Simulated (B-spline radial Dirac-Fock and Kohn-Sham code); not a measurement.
# Np⁴⁸⁺: core levels and X-ray properties

Aim: for Np⁴⁸⁺, compute its X-ray form factor and Compton profile and the binding energy of each subshell.

Method: a free atom or ion on a radial basis; each step names its model; computed with B-spline radial Dirac-Fock and Kohn-Sham code, version 2.

**1. The atom as given**

Np⁴⁸⁺, 1s2 2s2 2p6 3s2 3p6 3d10 4s2 4p6 4d9.

| Property | Result |
| --- | --- |
| nuclear charge | 93 |
| electrons | 45 |
| mass number | 237 |
| nuclear rms radius | 5.7436 fm |

**2. Form factor and Compton profile**

Model: Dirac-Fock average of configuration, finite nucleus; form factor of the spherical density, Waller-Hartree incoherent function, impulse-approximation Compton profiles.

Settings, as recorded:

```ini
task = scatter
Z = 93
charge = 48
configuration = 1s2 2s2 2p6 3s2 3p6 3d10 4s2 4p6 4d9
mass_number = 237
rms_radius = 5.7436  # fm
s = [0.0, 0.05, 0.1, 0.15, 0.2, 0.25, 0.3, 0.35, 0.4, 0.45, 0.5, 0.6, 0.7, 0.8, 0.9, 1.0, 1.1, 1.2, 1.4, 1.6, 1.8, 2.0, 2.5, 3.0, 3.5, 4.0, 5.0, 6.0]  # 1/A
pz = [0, 0.1, 0.2, 0.3, 0.4, 0.5, 0.6, 0.8, 1.0, 1.2, 1.4, 1.6, 1.8, 2.0, 2.5, 3.0, 4.0, 5.0, 7.0, 10.0, 15.0, 20.0, 30.0, 40.0, 60.0, 100.0]  # a.u.
photon_energy = [2000, 5000, 10000, 20000, 30000, 50000, 100000, 200000]  # eV
```

From the run's result record (rounded, not every field):

```text
status: converged
form_factor [e]: [45.0, 44.958, 44.832, 44.623, 44.333, 43.964, 43.52, 43.005, 42.422, 41.778, 41.076, 39.525, 37.816, 35.998, 34.12, 32.228, 30.362, 28.557, 25.234, 22.394, 20.071, 18.22, 15.05, 12.851, 10.903, 9.1279, 6.5361, 5.2105]
incoherent: [6.9399e-11, 0.034793, 0.13866, 0.31011, 0.54669, 0.84508, 1.2012, 1.6103, 2.0673, 2.5665, 3.1023, 4.2603, 5.4972, 6.7737, 8.0585, 9.3285, 10.569, 11.772, 14.056, 16.189, 18.183, 20.039, 24.016, 27.056, 29.397, 31.298, 34.29, 36.537]
compton_total [1/a.u.]: [1.7853, 1.7852, 1.7848, 1.7841, 1.7831, 1.7819, 1.7803, 1.7764, 1.7714, 1.7652, 1.7579, 1.7494, 1.7397, 1.7288, 1.6962, 1.6558, 1.5526, 1.4235, 1.1282, 0.75402, 0.44392, 0.28692, 0.12537, 0.06116, 0.020162, 0.0047927]
shells: ["1s1/2", "2s1/2", "2p1/2", "2p3/2", "3s1/2", "3p1/2", "3p3/2", "3d3/2", "3d5/2", "4s1/2", "4p1/2", "4p3/2", "4d3/2", "4d5/2"]
occupation: [2.0, 2.0, 2.0, 4.0, 2.0, 2.0, 4.0, 4.0, 6.0, 2.0, 2.0, 4.0, 3.6, 5.4]
mean_momentum [a.u.]: [113.66, 40.38, 52.34, 41.861, 20.222, 24.005, 20.941, 25.05, 24.124, 11.893, 13.354, 12.225, 13.827, 13.48]
r2 [bohr^2]: 2.2911
r_inverse [1/bohr]: 717.89
r1 [bohr]: 8.221
coherent [b]: [1334.1, 1269.3, 1079.4, 680.31, 445.72, 237.53, 83.448, 25.997]
incoherent_cross_section [b]: [0.11825, 0.69531, 2.3472, 6.029, 8.978, 12.57, 15.515, 15.467]
radial_jk:
  4d: {"j0": [1.0, 0.99795, 0.99182, 0.98167, 0.96762, 0.94982, 0.92845, 0.90373, 0.87593, 0.84533, 0.81223, 0.73984, 0.66151, 0.58001, 0.49804, 0.41808, 0.34227, 0.27234, 0.15495, 0.07109, 0.019823, -0.0040194, 0.0082621, 0.04604, 0.062942, 0.05671, 0.021519, -0.0013411], "j2": [0.0, 0.00082011, 0.0032678, 0.0073053, 0.012871, 0.019878, 0.028222, 0.037776, 0.048397, 0.059928, 0.0722, 0.098255, 0.1251, 0.15131, 0.17554, 0.19664, 0.21372, 0.22615, 0.23597, 0.22655, 0.2017, 0.16699, 0.073697, 0.013621, -0.0042001, 0.0028246, 0.027538, 0.032996], "j4": [0.0, 2.3497e-07, 3.7473e-06, 1.8869e-05, 5.9185e-05, 0.0001431, 0.00029323, 0.0005357, 0.00089926, 0.0014144, 0.0021123, 0.0041789, 0.0073255, 0.011728, 0.017489, 0.024621, 0.033038, 0.042561, 0.06381, 0.085632, 0.10502, 0.11944, 0.12596, 0.096989, 0.056042, 0.022694, -0.002262, 0.0041278], "r2": 0.11142, "r4": 0.018188, "r6": 0.0039126}
```

Form factor and incoherent function, every second point:

| s (1/Å) | f (e) | f / N | S(s) |
| --- | --- | --- | --- |
| 0 | 45.00 | 1.000 | 0 |
| 0.100 | 44.83 | 0.996 | 0.1387 |
| 0.200 | 44.33 | 0.985 | 0.5467 |
| 0.300 | 43.52 | 0.967 | 1.201 |
| 0.400 | 42.42 | 0.943 | 2.067 |
| 0.500 | 41.08 | 0.913 | 3.102 |
| 0.700 | 37.82 | 0.840 | 5.497 |
| 0.900 | 34.12 | 0.758 | 8.059 |
| 1.10 | 30.36 | 0.675 | 10.57 |
| 1.40 | 25.23 | 0.561 | 14.06 |
| 1.80 | 20.07 | 0.446 | 18.18 |
| 2.50 | 15.05 | 0.334 | 24.02 |
| 3.50 | 10.90 | 0.242 | 29.40 |
| 5.00 | 6.536 | 0.145 | 34.29 |

**3. Core and valence levels**

Model: Dirac-Fock average of configuration, Delta-SCF, finite nucleus, first-order Breit with its frequency dependence, self-energy and vacuum polarisation.

The run's settings:

```ini
task = binding
```

From the run's result record (rounded, not every field):

```text
status: converged
shells: ["K", "L1", "L2", "L3", "M1", "M2", "M3", "M4", "M5", "N1", "N2", "N3", "N4,5"]
total_energy_parts [Ha]: [-27298.5126, 42.8682416, -4.46390383, -1.06286749, 35.4914975, -8.5137304]
koopmans [eV]: [121830.0, 24898.5, 24072.0, 20028.9, 8060.69, 7690.22, 6728.87, 6154.16, 5961.57, 3546.1, 3375.84, 3074.9, 2774.81]
dirac_coulomb [eV]: [121755.0, 24866.1, 24033.8, 19996.8, 8050.84, 7679.18, 6719.88, 6142.75, "-", 3544.36, 3373.94, 3073.39, 2773.18]
gaunt [eV]: [-553.607, -69.2299, -115.545, -73.5785, -14.8172, -24.0812, -15.2101, -10.8789, "-", -4.63673, -7.29717, -4.56699, -2.59183]
retardation [eV]: [40.8344, 6.60896, 11.5396, 11.6435, 1.51842, 2.40334, 2.44049, 1.11071, "-", 0.558407, 0.820833, 0.81851, 0.426168]
breit_frequency [eV]: [12.9559, -1.05947, -0.425093, 5.8514, -0.286468, -0.469143, 1.28321, -0.104309, "-", -0.0924302, -0.169687, 0.404159, -0.0128208]
self_energy [eV]: [-356.684, -58.7316, -5.4595, -5.42807, -14.0629, -1.69008, -1.50835, 0.852368, "-", -4.37772, -0.511648, -0.474194, 0.157005]
vacuum_polarisation [eV]: [90.5247, 14.3879, 1.7521, -0.419995, 3.43157, 0.466116, -0.12789, -0.146015, "-", 1.07227, 0.149893, -0.0411269, -0.0427144]
binding [eV]: [120989.0, 24758.1, 23925.7, 19934.9, 8026.62, 7655.81, 6706.76, 6133.58, "-", 3536.88, 3366.94, 3069.54, 2771.11]
mean_radius [bohr]: [0.0134399, 0.0555894, 0.0450059, 0.0553249, 0.143601, 0.134861, 0.152586, 0.131663, 0.13688, 0.295557, 0.291485, 0.318652, 0.315058]
```

total_energy_parts: Dirac-Coulomb, Gaunt, retardation, frequency dependence, self-energy, vacuum polarisation. Blank entries are hole states that did not converge, or in which two open shells of one symmetry are about equally filled, where the average of configuration falls too low.

The binding energies by parts, in eV; the parts add up.

| level | -ε | relaxation | Breit | QED | binding |
| --- | --- | --- | --- | --- | --- |
| K | 121829.5 | -74.06 | -499.82 | -266.16 | 120989.5 |
| L1 | 24898.5 | -32.42 | -63.68 | -44.34 | 24758.1 |
| L2 | 24072.0 | -38.16 | -104.43 | -3.71 | 23925.7 |
| L3 | 20028.9 | -32.07 | -56.08 | -5.85 | 19934.9 |
| M1 | 8060.7 | -9.85 | -13.59 | -10.63 | 8026.6 |
| M2 | 7690.2 | -11.04 | -22.15 | -1.22 | 7655.8 |
| M3 | 6728.9 | -8.99 | -11.49 | -1.64 | 6706.8 |
| M4 | 6154.2 | -11.41 | -9.87 | 0.71 | 6133.6 |
| N1 | 3546.1 | -1.74 | -4.17 | -3.31 | 3536.9 |
| N2 | 3375.8 | -1.89 | -6.65 | -0.36 | 3366.9 |
| N3 | 3074.9 | -1.50 | -3.34 | -0.52 | 3069.5 |
| N4,5 | 2774.8 | -1.63 | -2.18 | 0.11 | 2771.1 |

**4. What came out**

| quantity | value |
| --- | --- |
| rms radius of the electron cloud | 0.226 bohr |
| form factor halves at | 1.6 1/Å |
| Compton profile at zero | 1.785 1/a.u. |
| deepest level listed, K (1s) | 120989.5 eV |
| least bound, N4,5 (4d) | 2771.1 eV |
| ionisation energy, NIST (theoretical) | 2745.00 eV |

In words: f falls from 45 to half of that at s = 1.6 1/Å. For K (1s), relaxation takes off 74.1 eV, Breit terms shift it by -499.82 and QED by -266.16 eV. NIST's ionisation energy differs by -26.11 eV from the least binding energy; the calculation averages open shells over their j components and terms. The Hartree-Fock and Dirac-Fock values hold no electron correlation.
